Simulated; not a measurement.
# C2H15GeNSi3: one molecule under many settings

How do the results and run time of C2H15GeNSi3 respond when the settings are drawn wide?

Program: an electronic-structure code, Gaussian basis. Level of theory: the settings change from run to run. These are calculated values, not measurements.

## (1) The molecule

The geometry comes from an earlier relaxation with PBE0-D4 in a triple-zeta def2 set; it is a stationary point, not always the lowest conformer.

SMILES `C[SiH](C)[N]([GeH3])[SiH2][SiH3]`, 22 atoms, charge 0, spin multiplicity 1.

Atoms are counted from 1 here; the program's logs count them from 0.

Bond lengths: C1–Si2 1.868 Å, C1–H8 1.094 Å, C1–H9 1.093 Å, C1–H10 1.093 Å, Si2–C3 1.867 Å, Si2–N4 1.740 Å, Si2–H11 1.494 Å, C3–H12 1.093 Å, C3–H13 1.094 Å, C3–H14 1.093 Å, N4–Ge5 1.854 Å, N4–Si6 1.729 Å, Ge5–H15 1.539 Å, Ge5–H16 1.539 Å, Ge5–H17 1.537 Å, Si6–Si7 2.347 Å, Si6–H18 1.490 Å, Si6–H19 1.494 Å and more. Angles: Si2–C1–H8 110.7°, Si2–C1–H9 111.5°, Si2–C1–H10 110.8°, H8–C1–H9 107.6°, H8–C1–H10 108.2°, H9–C1–H10 108.0°, C1–Si2–C3 110.4°, C1–Si2–N4 110.7°, C1–Si2–H11 108.0°, C3–Si2–N4 110.2°, C3–Si2–H11 109.0°, N4–Si2–H11 108.5°, Si2–C3–H12 112.1°, Si2–C3–H13 109.1°, Si2–C3–H14 111.9°, H12–C3–H13 107.6°, H12–C3–H14 108.3°, H13–C3–H14 107.8° and more.

Coordinates:

```
C    -0.6064   -2.4168   -1.4268
Si    0.4253   -1.1958   -0.4605
C     1.5870   -0.2791   -1.5984
N    -0.5928   -0.0714    0.3922
Ge   -1.6718   -0.7241    1.7516
Si   -0.6462    1.6336    0.1118
Si    1.0918    2.7896    1.1844
H     0.0313   -3.1462   -1.9343
H    -1.2866   -2.9707   -0.7744
H    -1.2072   -1.9040   -2.1828
H     1.2285   -1.9612    0.5395
H     2.2074    0.4402   -1.0586
H     2.2571   -0.9967   -2.0803
H     1.0489    0.2550   -2.3852
H    -1.4747    0.1412    3.0085
H    -3.1472   -0.6767    1.3169
H    -1.2371   -2.1745    2.0168
H    -0.6250    1.9467   -1.3451
H    -1.9377    2.1458    0.6603
H     1.0468    2.5324    2.6508
H     0.9774    4.2581    0.9601
H     2.4219    2.3447    0.6823
```

## (2) CCSD(T)/6-31G

This run has atoms shaken by 0.08 Å, a grid of angular degree 11, correlated electrons set to outside_noble_gas.

Contents of in.yaml:

```yaml
crystal:
  periodic: [false, false, false]
  atoms:
    - {symbol: C, position_ang: [-0.492014, -2.435850, -1.428092]}
    - {symbol: Si, position_ang: [0.484485, -1.167660, -0.464260]}
    - {symbol: C, position_ang: [1.587627, -0.154785, -1.475867]}
    - {symbol: N, position_ang: [-0.589563, -0.123565, 0.404194]}
    - {symbol: Ge, position_ang: [-1.807690, -0.842189, 1.663898]}
    - {symbol: Si, position_ang: [-0.705731, 1.498385, 0.108159]}
    - {symbol: Si, position_ang: [1.095888, 2.739986, 1.081302]}
    - {symbol: H, position_ang: [0.016568, -3.054665, -1.936779]}
    - {symbol: H, position_ang: [-1.268915, -2.887611, -0.832735]}
    - {symbol: H, position_ang: [-1.230001, -1.803264, -2.156695]}
    - {symbol: H, position_ang: [1.338518, -1.913747, 0.664781]}
    - {symbol: H, position_ang: [2.275465, 0.520740, -1.092062]}
    - {symbol: H, position_ang: [2.201481, -1.095661, -2.103079]}
    - {symbol: H, position_ang: [1.104908, 0.244778, -2.444550]}
    - {symbol: H, position_ang: [-1.449991, 0.132063, 3.068727]}
    - {symbol: H, position_ang: [-3.221226, -0.697805, 1.328790]}
    - {symbol: H, position_ang: [-1.287764, -2.157359, 2.133900]}
    - {symbol: H, position_ang: [-0.471091, 2.001539, -1.397206]}
    - {symbol: H, position_ang: [-1.975250, 2.166891, 0.801489]}
    - {symbol: H, position_ang: [1.178579, 2.544608, 2.653846]}
    - {symbol: H, position_ang: [1.077956, 4.122204, 0.880338]}
    - {symbol: H, position_ang: [2.320436, 2.260385, 0.627371]}
basis:
  gaussian: {orbitals: 6-31G, final_grid: {core_spheres: 5, valence_spheres: 4, degree: 11}}
hamiltonian: {xc: {name: HF}}
correlation: {method: ccsd_t, electrons: outside_noble_gas}
```

On the command line:

```
dft run in.yaml --threads 4 --pin off --events-out ev --progress --plain --max-ram 46080MiB --backend cuda --devices 0, --max-vram 37GiB
```

The log of the run:

```text
Functional definition: HF
  name "HF"
  cite "Fock, Z. Phys. 61, 126 (1930) doi:10.1007/BF01340294"
  parent pbe
  exchange = exact_x
  correlation = 0
1536 factors; integrals over basis functions are off by at most 4.9e-4 eV
mean field evaluation 1: about -83818.1825 eV, gradient 4.1e1 eV
mean field evaluation 2: about -83818.4373 eV, gradient 4.1e1 eV
mean field evaluation 4: about -83822.8921 eV, gradient 4.9e0 eV
mean field evaluation 8: about -83822.9726 eV, gradient 1.9e-4 eV
mean field evaluation 16: about -83822.5735 eV, gradient 4.8e0 eV
mean field -83822.97262759 eV, -3080.4374268124 hartree, gradient 8.4e-7 eV, S^2 0.000000; 0 other end points of the search recorded, 0 dependent functions left out
32 core orbitals not correlated: weight in the atoms' cores, before any rotation towards them, 0.996 or more for the frozen orbitals, at most 0.002 for the correlated occupied ones
reference -83822.97262759 eV, -3080.4374268124 hartree; 22, 22 occupied and 71, 71 virtual orbitals, 1536 factors
second order -14.24135773 eV of doubles, -0.00000000 eV of singles
cycle   1  -15.77529635 eV  change    -1.5e0 eV  update   1.3e-1
cycle   2  -16.61987005 eV  change   -8.4e-1 eV  update   4.5e-2
cycle   3  -16.77506873 eV  change   -1.6e-1 eV  update   1.6e-2
cycle   4  -16.77522932 eV  change   -1.6e-4 eV  update   3.8e-3
cycle   5  -16.77616255 eV  change   -9.3e-4 eV  update   1.2e-3
cycle   6  -16.77619761 eV  change   -3.5e-5 eV  update   3.5e-4
cycle   7  -16.77615859 eV  change    3.9e-5 eV  update   1.1e-4
cycle   8  -16.77619556 eV  change   -3.7e-5 eV  update   3.9e-5
perturbative correction -0.39899956 eV, -0.0146629634 hartree
Total energy: -83840.14782271 eV, -3081.0686035914 hartree
```

Wall time 3.6 s (1 × H100 (card shared with other runs) with 4 threads of AMD EPYC 7R13, shared host); peak host memory 1.3 GiB.

T1 0.011.

## (3) HSE06/STO-3G

Set apart from the defaults: atoms shaken by 0.15 Å, D3(BJ) with three-body dispersion, the search for lower states set to full.

Contents of in.yaml:

```yaml
crystal:
  periodic: [false, false, false]
  atoms:
    - {symbol: C, position_ang: [-0.822353, -2.633139, -1.357434]}
    - {symbol: Si, position_ang: [0.569406, -1.311004, -0.729058]}
    - {symbol: C, position_ang: [1.791456, -0.314282, -1.618444]}
    - {symbol: N, position_ang: [-0.527521, 0.119936, 0.301488]}
    - {symbol: Ge, position_ang: [-1.561797, -0.646907, 1.792188]}
    - {symbol: Si, position_ang: [-0.511610, 1.604901, 0.329267]}
    - {symbol: Si, position_ang: [1.071545, 2.745818, 1.118413]}
    - {symbol: H, position_ang: [0.006833, -3.242364, -2.139805]}
    - {symbol: H, position_ang: [-1.415423, -2.862627, -0.893438]}
    - {symbol: H, position_ang: [-1.081823, -1.824399, -2.022654]}
    - {symbol: H, position_ang: [1.272051, -1.998968, 0.615108]}
    - {symbol: H, position_ang: [2.463095, 0.415779, -0.790392]}
    - {symbol: H, position_ang: [2.024112, -1.143794, -1.899888]}
    - {symbol: H, position_ang: [1.057501, 0.046177, -2.299274]}
    - {symbol: H, position_ang: [-1.823444, -0.049979, 2.972533]}
    - {symbol: H, position_ang: [-3.297514, -0.694773, 1.365919]}
    - {symbol: H, position_ang: [-0.953829, -2.308049, 2.209160]}
    - {symbol: H, position_ang: [-0.159195, 2.024491, -1.270410]}
    - {symbol: H, position_ang: [-2.065436, 2.164713, 0.694275]}
    - {symbol: H, position_ang: [1.039031, 2.505276, 2.482894]}
    - {symbol: H, position_ang: [0.669890, 4.212710, 0.613121]}
    - {symbol: H, position_ang: [2.601144, 2.213265, 0.655831]}
basis:
  gaussian: {orbitals: STO-3G}
hamiltonian: {xc: {name: HSE06}, dispersion: d3bjatm}
scf: {lower_state_search: full}
```

On the command line:

```
dft run in.yaml --threads 4 --pin off --events-out ev --progress --plain --max-ram 46080MiB --backend cpu
```

The log of the run:

```text
Functional definition: HSE06
  name "HSE06"
  cite "Heyd, Scuseria & Ernzerhof, J. Chem. Phys. 118, 8207 (2003) doi:10.1063/1.1564060"
  cite "Krukau, Vydrov, Izmaylov & Scuseria, J. Chem. Phys. 125, 224106 (2006) doi:10.1063/1.2404663"
  cite "Heyd & Scuseria, J. Chem. Phys. 120, 7274 (2004) doi:10.1063/1.1668634"
  cite "Ernzerhof & Perdew, J. Chem. Phys. 109, 3313 (1998) doi:10.1063/1.476928"
  cite "Perdew, Burke & Ernzerhof, Phys. Rev. Lett. 77, 3865 (1996) doi:10.1103/PhysRevLett.77.3865"
  parent pbe
  parameter a = 0.25
  parameter omega = 0.11/bohr
  # The whole range is PBE's own exchange, as in plane waves. The composition of these papers is wPBEh.
  exchange = pbe_x - a*pbe_x_sr(omega) + a*exact_x_sr(omega)
  correlation = pbe_c
896 factors; integrals over basis functions are off by at most 3.7e-5 eV
140 factors; integrals over basis functions are off by at most 1.9e-7 eV
mean field evaluation 1: about -82946.8237 eV, gradient 4.7e1 eV
mean field evaluation 2: about -82946.7381 eV, gradient 4.7e1 eV
mean field evaluation 4: about -82953.3579 eV, gradient 1.6e1 eV
mean field evaluation 8: about -82954.1702 eV, gradient 4.4e-2 eV
mean field evaluation 16: about -82954.1657 eV, gradient 5.2e-5 eV
mean field -82954.16571906 eV, -3048.5093618225 hartree, gradient 5.2e-5 eV, S^2 0.000000; 0 other end points of the search recorded, 0 dependent functions left out
reference -82954.16575227 eV, -3048.5093630427 hartree; 54, 54 occupied and 21, 21 virtual orbitals, 896 factors
Total energy: -82954.71491049 eV, -3048.5295442353 hartree
```

Wall time 1.3 s (4 threads of AMD EPYC 7R13, shared host); peak memory 1.3 GiB.

## (4) BHLYP/cc-pVTZ

This run has D3(BJ) with three-body dispersion, high accuracy, the search for lower states set to light.

Contents of in.yaml:

```yaml
crystal:
  periodic: [false, false, false]
  atoms:
    - {symbol: C, position_ang: [-0.606362, -2.416809, -1.426831]}
    - {symbol: Si, position_ang: [0.425251, -1.195837, -0.460465]}
    - {symbol: C, position_ang: [1.587034, -0.279085, -1.598437]}
    - {symbol: N, position_ang: [-0.592846, -0.071433, 0.392158]}
    - {symbol: Ge, position_ang: [-1.671788, -0.724090, 1.751611]}
    - {symbol: Si, position_ang: [-0.646231, 1.633607, 0.111814]}
    - {symbol: Si, position_ang: [1.091843, 2.789563, 1.184444]}
    - {symbol: H, position_ang: [0.031259, -3.146237, -1.934287]}
    - {symbol: H, position_ang: [-1.286610, -2.970654, -0.774414]}
    - {symbol: H, position_ang: [-1.207190, -1.903989, -2.182773]}
    - {symbol: H, position_ang: [1.228482, -1.961194, 0.539522]}
    - {symbol: H, position_ang: [2.207408, 0.440231, -1.058560]}
    - {symbol: H, position_ang: [2.257100, -0.996704, -2.080267]}
    - {symbol: H, position_ang: [1.048947, 0.255040, -2.385198]}
    - {symbol: H, position_ang: [-1.474709, 0.141249, 3.008495]}
    - {symbol: H, position_ang: [-3.147177, -0.676660, 1.316901]}
    - {symbol: H, position_ang: [-1.237144, -2.174489, 2.016769]}
    - {symbol: H, position_ang: [-0.625011, 1.946749, -1.345144]}
    - {symbol: H, position_ang: [-1.937658, 2.145770, 0.660283]}
    - {symbol: H, position_ang: [1.046845, 2.532415, 2.650759]}
    - {symbol: H, position_ang: [0.977417, 4.258101, 0.960144]}
    - {symbol: H, position_ang: [2.421939, 2.344655, 0.682277]}
basis:
  gaussian: {orbitals: cc-pVTZ}
hamiltonian: {xc: {name: BHLYP}, dispersion: d3bjatm}
accuracy: high
scf: {lower_state_search: light}
output: {forces: true}
```

On the command line:

```
dft run in.yaml --threads 4 --pin off --events-out ev --progress --plain --max-ram 46080MiB --backend cuda --devices 0, --max-vram 37GiB
```

The log of the run:

```text
Functional definition: BHLYP
  name "BHLYP"
  cite "Becke, J. Chem. Phys. 98, 1372 (1993) doi:10.1063/1.464304"
  cite "Becke, Phys. Rev. A 38, 3098 (1988) doi:10.1103/PhysRevA.38.3098"
  cite "Lee, Yang & Parr, Phys. Rev. B 37, 785 (1988) doi:10.1103/PhysRevB.37.785"
  parameter a = 0.5
  exchange = (1 - a)*b88_x + a*exact_x
  correlation = lyp_c
8113 factors; integrals over basis functions are off by at most 7.7e-8 eV
mean field evaluation 1: about -83951.7494 eV, gradient 7.1e1 eV
mean field evaluation 2: about -83949.2992 eV, gradient 7.5e1 eV
mean field evaluation 4: about -83961.9453 eV, gradient 3.4e0 eV
mean field evaluation 8: about -83962.2389 eV, gradient 3.4e-1 eV
mean field evaluation 16: about -83962.2393 eV, gradient 9.8e-5 eV
mean field -83962.23928326 eV, -3085.5553820100 hartree, gradient 1.4e-8 eV, S^2 0.000000; 0 other end points of the search recorded, 0 dependent functions left out
the calculation of the forces begins
reference -83962.23932778 eV, -3085.5553836461 hartree; 54, 54 occupied and 391, 391 virtual orbitals, 8113 factors
Total energy: -83963.25426659 eV, -3085.5926819595 hartree
Atom 0 at    -0.606362    -2.416809    -1.426831 Å, force    -0.148444    -0.195727    -0.145673 eV/Å
Atom 1 at     0.425251    -1.195837    -0.460465 Å, force     0.043260    -0.011235     0.182758 eV/Å
Atom 2 at     1.587034    -0.279085    -1.598437 Å, force     0.201733     0.125558    -0.188305 eV/Å
Atom 3 at    -0.592846    -0.071433     0.392158 Å, force    -0.052659    -0.041557     0.096119 eV/Å
Atom 4 at    -1.671788    -0.724090     1.751611 Å, force     0.019123    -0.009443    -0.027307 eV/Å
Atom 5 at    -0.646231     1.633607     0.111814 Å, force    -0.176113     0.046704    -0.123904 eV/Å
Atom 6 at     1.091843     2.789563     1.184444 Å, force     0.157142     0.086357     0.090681 eV/Å
Atom 7 at     0.031259    -3.146237    -1.934287 Å, force    -0.187772     0.199811     0.131806 eV/Å
Atom 8 at    -1.286610    -2.970654    -0.774414 Å, force     0.187983     0.159662    -0.187327 eV/Å
Atom 9 at    -1.207190    -1.903989    -2.182773 Å, force     0.165119    -0.148768     0.208808 eV/Å
Atom 10 at     1.228482    -1.961194     0.539522 Å, force    -0.109718     0.107748    -0.147533 eV/Å
Atom 11 at     2.207408     0.440231    -1.058560 Å, force    -0.179753    -0.205356    -0.161887 eV/Å
Atom 12 at     2.257100    -0.996704    -2.080267 Å, force    -0.182564     0.212095     0.125751 eV/Å
Atom 13 at     1.048947     0.255040    -2.385198 Å, force     0.158184    -0.152199     0.227064 eV/Å
Atom 14 at    -1.474709     0.141249     3.008495 Å, force    -0.029331    -0.106128    -0.150737 eV/Å
Atom 15 at    -3.147177    -0.676660     1.316901 Å, force     0.177535    -0.007694     0.061057 eV/Å
Atom 16 at    -1.237144    -2.174489     2.016769 Å, force    -0.064628     0.178510    -0.024495 eV/Å
Atom 17 at    -0.625011     1.946749    -1.345144 Å, force    -0.000195    -0.055027     0.211474 eV/Å
Atom 18 at    -1.937658     2.145770     0.660283 Å, force     0.184023    -0.078072    -0.079111 eV/Å
Atom 19 at     1.046845     2.532415     2.650759 Å, force     0.005222     0.036042    -0.198039 eV/Å
Atom 20 at     0.977417     4.258101     0.960144 Å, force     0.015283    -0.200227     0.031243 eV/Å
Atom 21 at     2.421939     2.344655     0.682277 Å, force    -0.183430     0.058946     0.067557 eV/Å
Dipole moment:    -0.076836    -0.156260    -0.100907 e Å
```

Wall time 17 s (1 × H100 (card shared with other runs) with 4 threads of AMD EPYC 7R13, shared host); peak host memory 2 GiB.

Largest force 0.317 eV/Å, dipole 0.97 D.

## (5) CAM-B3LYP/aug-cc-pVTZ

Set apart from the defaults: density fitting with cc-pVTZ-jkfit, a point charge of 0.50 e beside it, D4 dispersion, relativity set to none, the search for lower states set to light.

in.yaml: that of step 4 with these lines changed.

```diff
@@ -26,5 +26,4 @@
 basis:
-  gaussian: {orbitals: cc-pVTZ}
-hamiltonian: {xc: {name: BHLYP}, dispersion: d3bjatm}
-accuracy: high
+  gaussian: {orbitals: aug-cc-pVTZ, fitting: {mean_field: cc-pVTZ-jkfit}, point_charges: [{charge: 0.50, position_ang: [6.426, -0.674, -0.481]}]}
+hamiltonian: {xc: {name: CAM-B3LYP}, dispersion: d4, pseudopotentials: {relativity: none}}
 scf: {lower_state_search: light}
```

Same command.

The log of the run:

```text
Functional definition: CAM-B3LYP
  name "CAM-B3LYP"
  cite "Yanai, Tew & Handy, Chem. Phys. Lett. 393, 51 (2004) doi:10.1016/j.cplett.2004.06.011"
  cite "Iikura, Tsuneda, Yanai & Hirao, J. Chem. Phys. 115, 3540 (2001) doi:10.1063/1.1383587"
  cite "Becke, Phys. Rev. A 38, 3098 (1988) doi:10.1103/PhysRevA.38.3098"
  cite "Lee, Yang & Parr, Phys. Rev. B 37, 785 (1988) doi:10.1103/PhysRevB.37.785"
  cite "Vosko, Wilk & Nusair, Can. J. Phys. 58, 1200 (1980) doi:10.1139/p80-159"
  parameter alpha = 0.19
  parameter beta = 0.46
  parameter omega = 0.33/bohr
  parameter ac = 0.81
  # Exact exchange under (alpha + beta erf(omega r))/r, Becke's under what is left of 1/r.
  exchange = (1 - alpha - beta)*b88_x + beta*b88_x_sr(omega) + alpha*exact_x + beta*exact_x_lr(omega)
  correlation = (1 - ac)*vwn5_c + ac*lyp_c
1257 factors; integrals over basis functions are off by at most 7.4e-1 eV
1257 factors; integrals over basis functions are off by at most 6.0e-3 eV
mean field evaluation 1: about -83951.7549 eV, gradient 8.8e1 eV
mean field evaluation 2: about -83942.8762 eV, gradient 1.0e2 eV
mean field evaluation 4: about -83966.7510 eV, gradient 5.5e0 eV
mean field evaluation 8: about -83966.8129 eV, gradient 4.2e-2 eV
mean field evaluation 16: about -83966.8129 eV, gradient 3.1e-5 eV
mean field -83966.81292769 eV, -3085.7234603425 hartree, gradient 3.1e-5 eV, S^2 0.000000; 0 other end points of the search recorded, 0 dependent functions left out
the calculation of the forces begins
reference -83966.81317155 eV, -3085.7234693044 hartree; 54, 54 occupied and 638, 638 virtual orbitals, 1257 factors
Total energy: -83967.44445770 eV, -3085.7466686426 hartree
Atom 0 at    -0.606362    -2.416809    -1.426831 Å, force     0.005591    -0.070900    -0.056972 eV/Å
Atom 1 at     0.425251    -1.195837    -0.460465 Å, force    -0.191977    -0.071910     0.116629 eV/Å
Atom 2 at     1.587034    -0.279085    -1.598437 Å, force     0.186880     0.053636    -0.098240 eV/Å
Atom 3 at    -0.592846    -0.071433     0.392158 Å, force     0.082396    -0.099542     0.029890 eV/Å
Atom 4 at    -1.671788    -0.724090     1.751611 Å, force    -0.161568    -0.079200     0.140221 eV/Å
Atom 5 at    -0.646231     1.633607     0.111814 Å, force    -0.163833     0.206371    -0.079541 eV/Å
Atom 6 at     1.091843     2.789563     1.184444 Å, force    -0.036556     0.102836     0.070953 eV/Å
Atom 7 at     0.031259    -3.146237    -1.934287 Å, force    -0.082360     0.052057     0.031805 eV/Å
Atom 8 at    -1.286610    -2.970654    -0.774414 Å, force     0.073581     0.063120    -0.070905 eV/Å
Atom 9 at    -1.207190    -1.903989    -2.182773 Å, force     0.057622    -0.056284     0.074332 eV/Å
Atom 10 at     1.228482    -1.961194     0.539522 Å, force     0.022848     0.039816    -0.064039 eV/Å
Atom 11 at     2.207408     0.440231    -1.058560 Å, force    -0.086221    -0.026087    -0.048835 eV/Å
Atom 12 at     2.257100    -0.996704    -2.080267 Å, force    -0.077011     0.048179    -0.002869 eV/Å
Atom 13 at     1.048947     0.255040    -2.385198 Å, force     0.077979    -0.055533     0.086598 eV/Å
Atom 14 at    -1.474709     0.141249     3.008495 Å, force    -0.003899    -0.080143    -0.125589 eV/Å
Atom 15 at    -3.147177    -0.676660     1.316901 Å, force     0.158376    -0.002822     0.036256 eV/Å
Atom 16 at    -1.237144    -2.174489     2.016769 Å, force    -0.031083     0.136387    -0.026566 eV/Å
Atom 17 at    -0.625011     1.946749    -1.345144 Å, force     0.018965    -0.029645     0.099391 eV/Å
Atom 18 at    -1.937658     2.145770     0.660283 Å, force     0.124788    -0.034823    -0.045424 eV/Å
Atom 19 at     1.046845     2.532415     2.650759 Å, force     0.034777     0.007765    -0.108575 eV/Å
Atom 20 at     0.977417     4.258101     0.960144 Å, force     0.039800    -0.120801     0.011488 eV/Å
Atom 21 at     2.421939     2.344655     0.682277 Å, force    -0.035865     0.011996     0.024581 eV/Å
Dipole moment:    -0.284275    -0.129668    -0.070678 e Å
```

Wall time 7.5 s (1 × H100 (card shared with other runs) with 4 threads of AMD EPYC 7R13, shared host); peak host memory 1.4 GiB.

Largest force 0.275 eV/Å, dipole 1.54 D.

## (6) SVWN5/cc-pVTZ

Set apart from the defaults: unrestricted orbitals.

in.yaml: that of step 5 with these lines changed.

```diff
@@ -26,5 +26,4 @@
 basis:
-  gaussian: {orbitals: aug-cc-pVTZ, fitting: {mean_field: cc-pVTZ-jkfit}, point_charges: [{charge: 0.50, position_ang: [6.426, -0.674, -0.481]}]}
-hamiltonian: {xc: {name: CAM-B3LYP}, dispersion: d4, pseudopotentials: {relativity: none}}
-scf: {lower_state_search: light}
-output: {forces: true}
+  gaussian: {orbitals: cc-pVTZ}
+magnetization: {spin_polarized: true, initial_magnetization: 0}
+hamiltonian: {xc: {name: SVWN5}}
```

Same command.

The log of the run:

```text
Functional definition: SVWN5
  name "SVWN5"
  cite "Dirac, Proc. Camb. Phil. Soc. 26, 376 (1930) doi:10.1017/S0305004100016108"
  cite "Slater, Phys. Rev. 81, 385 (1951) doi:10.1103/PhysRev.81.385"
  cite "Vosko, Wilk & Nusair, Can. J. Phys. 58, 1200 (1980) doi:10.1139/p80-159"
  exchange = slater_x
  correlation = vwn5_c
2585 factors; their error is unknown
mean field evaluation 1: about -83724.4736 eV, gradient 7.9e1 eV
mean field evaluation 2: about -83642.5213 eV, gradient 1.4e2 eV
mean field evaluation 4: about -83749.3852 eV, gradient 1.4e1 eV
mean field evaluation 8: about -83750.2236 eV, gradient 2.3e-1 eV
mean field evaluation 16: about -83750.1400 eV, gradient 5.7e-4 eV
mean field -83750.13999709 eV, -3077.7608770092 hartree, gradient 1.7e-5 eV, S^2 0.000000; 0 other end points of the search recorded, 0 dependent functions left out
reference -83750.14005551 eV, -3077.7608791561 hartree; 54, 54 occupied and 391, 391 virtual orbitals, 2585 factors
Total energy: -83750.14005551 eV, -3077.7608791561 hartree
```

Wall time 7 s (1 × H100 (card shared with other runs) with 4 threads of AMD EPYC 7R13, shared host); peak host memory 1.3 GiB.

⟨S²⟩ 0.000.

(Part 1 of 2 ends here.)
